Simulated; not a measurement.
**CHClGe+ (doublet): trial inputs and their diagnosis**

3 inputs are run for CHClGe+ (doublet) as typed; the log has to tell whether the result can be used and what must change.

Computed with an electronic-structure code, Gaussian basis. Level: the settings change from run to run.

15 further runs of the same task are left out: 1 for a mislabelled method, 6 that didn't finish, 8 set aside as unsound or not needed.

## 1. The system

The geometry is a PBE0/def2-TZVP stationary point (not a proven minimum) of the parent state, kept for this charge and spin. No spin-orbit coupling is included. 

4 atoms, charge 1, spin multiplicity 2.

Atoms are counted from 1 here; the program's logs count them from 0.

Bond lengths: C1–Ge2 1.736 Å, C1–H4 1.087 Å, Ge2–Cl3 2.126 Å. Angles: Ge2–C1–H4 133.7°, C1–Ge2–Cl3 129.0°.

## 2. Try 1

in.yaml

```yaml
crystal:
  periodic: [false, false, false]
  atoms:
    - {symbol: C, position_ang: [0.000000, -0.791461, 1.828783]}
    - {symbol: Ge, position_ang: [0.000000, 0.259438, 0.447116]}
    - {symbol: Cl, position_ang: [0.000000, -0.245771, -1.618173]}
    - {symbol: H, position_ang: [0.000000, -0.621301, 2.902599]}
basis:
  gaussian: {orbitals: cc-pVDZ}
total_charge: 1
magnetization: {spin_polarized: false, initial_magnetization: 1}
correlation: {method: sc_nevpt2, electrons: outside_noble_gas, active_space: {window: {electrons: 40, orbitals: 30}}}
scf: {lower_state_search: off}
```

Started as:

```sh
dft run in.yaml --threads 1 --pin off --events-out ev --progress --plain --max-ram 2393MiB
```

The log of the run:

```text
Functional definition: HF
  name "HF"
  cite "Fock, Z. Phys. 61, 126 (1930) doi:10.1007/BF01340294"
  parent pbe
  exchange = exact_x
  correlation = 0
these checks for a lower state are left out or cut short: stability, starts, cluster_reference, orbital_swaps, neighbouring_geometries, increment
700 factors; integrals over basis functions are off by at most 6.9e-4 eV
mean field evaluation 1: about -70009.3526 eV, gradient 2.5e1 eV
mean field evaluation 2: about -70009.3594 eV, gradient 2.5e1 eV
mean field evaluation 4: about -70011.6333 eV, gradient 3.4e0 eV
mean field evaluation 8: about -70011.7538 eV, gradient 1.3e-1 eV
mean field -70011.75404270 eV, -2572.8845053980 hartree, gradient 1.8e-6 eV, S^2 0.750000; 0 other end points of the search recorded, 0 dependent functions left out
reference -70011.75404270 eV, -2572.8845053980 hartree; 28, 27 occupied and 36, 37 virtual orbitals, 700 factors
Error: 40 electrons in 30 orbitals form no window around the highest filled level of the reference
```

Wall time 0.88 s (1 thread of Intel Xeon 6975P-C, shared host).

**Diagnosis.** The run stopped with an error. The active window can't be built from these electrons and orbitals. To mend it, choose counts that fit the spin, the electrons and the basis.

## 3. Try 2

in.yaml

```yaml
crystal:
  periodic: [false, false, false]
  atoms:
    - {symbol: C, position_ang: [0.000000, -0.791461, 1.828783]}
    - {symbol: Ge, position_ang: [0.000000, 0.259438, 0.447116]}
    - {symbol: Cl, position_ang: [0.000000, -0.245771, -1.618173]}
    - {symbol: H, position_ang: [0.000000, -0.621301, 2.902599]}
basis:
  gaussian: {orbitals: cc-pVDZ, fitting: {mean_field: def2-universal-jkfit}}
total_charge: 1
magnetization: {spin_polarized: false, initial_magnetization: 1}
correlation: {method: mrci, electrons: outside_noble_gas}
output: {forces: true}
```

Same command.

The log of the run:

```text
Error: YAML parse error: error: line 12 column 23: unknown variant `mrci`, expected one of mp2, rpa, ccsd, ccsd_t, bccd, bccd_t, ccsdt, ccsdt_q, ccsdt_q_b, ccsdtq, fci, sc_nevpt2, fic_nevpt4_sd, fic_mrcisd_q, fic_mrcisd_q_relaxed
  --> <input>:12:23
   |
10 | total_charge: 1
11 | magnetization: {spin_polarized: false, initial_magnetization: 1}
12 | correlation: {method: mrci, electrons: outside_noble_gas}
   |                       ^ unknown variant `mrci`, expected one of mp2, rpa, ccsd, ccsd_t, bccd, bccd_t, ccsdt, ccsdt_q, ccsdt_q_b, ccsdtq, fci, sc_nevpt2, fic_nevpt4_sd, fic_mrcisd_q, fic_mrcisd_q_relaxed
13 | output: {forces: true}
   |
```

Wall time 0.03 s (1 thread of Intel Xeon 6975P-C, shared host).

What is wrong: The run was refused. The method's name isn't one that the program knows. Cure: name one from the list in the message.

## 4. Try 3

in.yaml

```yaml
crystal:
  periodic: [false, false, false]
  atoms:
    - {symbol: C, position_ang: [0.000000, -0.791461, 1.828783]}
    - {symbol: Ge, position_ang: [0.000000, 0.259438, 0.447116]}
    - {symbol: Cl, position_ang: [0.000000, -0.245771, -1.618173]}
    - {symbol: H, position_ang: [0.000000, -0.621301, 2.902599]}
basis:
  gaussian: {orbitals: cc-pVDZ}
total_charge: 1
magnetization: {spin_polarized: false, initial_magnetization: 1}
correlation: {active_space: {ras: {orbitals: [7, 1, 36], electrons: 12, max_holes: 2, max_particles: 2}, fixed_orbitals: true}}
accuracy: high
scf: {lower_state_search: light}
output: {forces: true}
```

Same command.

The log of the run:

```text
Functional definition: HF
  name "HF"
  cite "Fock, Z. Phys. 61, 126 (1930) doi:10.1007/BF01340294"
  parent pbe
  exchange = exact_x
  correlation = 0
1347 factors; integrals over basis functions are off by at most 4.4e-9 eV
mean field evaluation 1: about -70009.3485 eV, gradient 2.5e1 eV
mean field evaluation 2: about -70009.3585 eV, gradient 2.5e1 eV
mean field evaluation 4: about -70011.6336 eV, gradient 3.4e0 eV
mean field evaluation 8: about -70011.7541 eV, gradient 1.3e-1 eV
mean field evaluation 16: about -69993.8089 eV, gradient 4.5e1 eV
mean field evaluation 32: about -70008.9157 eV, gradient 1.5e1 eV
mean field evaluation 64: about -70010.5381 eV, gradient 2.9e-6 eV
mean field evaluation 96: about -70010.5381 eV, gradient 4.9e-4 eV
mean field -70011.75429823 eV, -2572.8845147883 hartree, gradient 1.4e-8 eV, S^2 0.750000; 9 other end points of the search recorded, 0 dependent functions left out
reference -70011.75429823 eV, -2572.8845147883 hartree; 28, 27 occupied and 36, 37 virtual orbitals, 1347 factors
Error: 12 electrons in 44 orbitals form no window around the highest filled level of the reference
```

Run time: 9.5 s. Hardware: 1 thread of Intel Xeon 6975P-C, shared host.

**Diagnosis.** The run stopped with an error. The electron count of the restricted space is wrong. To mend it, count the correlated electrons again.

## 5. Summary

| try | level | ended | cause | time |
| --- | --- | --- | --- | --- |
| 1 | NEVPT2(40,30)/cc-pVDZ | stopped by an error | the active window can't be built from these electrons and orbitals | 0.88 s |
| 2 | 'mrci'/cc-pVDZ | refused | the method's name isn't one that the program knows | 0.03 s |
| 3 | CISD/cc-pVDZ | stopped by an error | the electron count of the restricted space is wrong | 9.5 s |

2 stopped by an error, 1 refused.
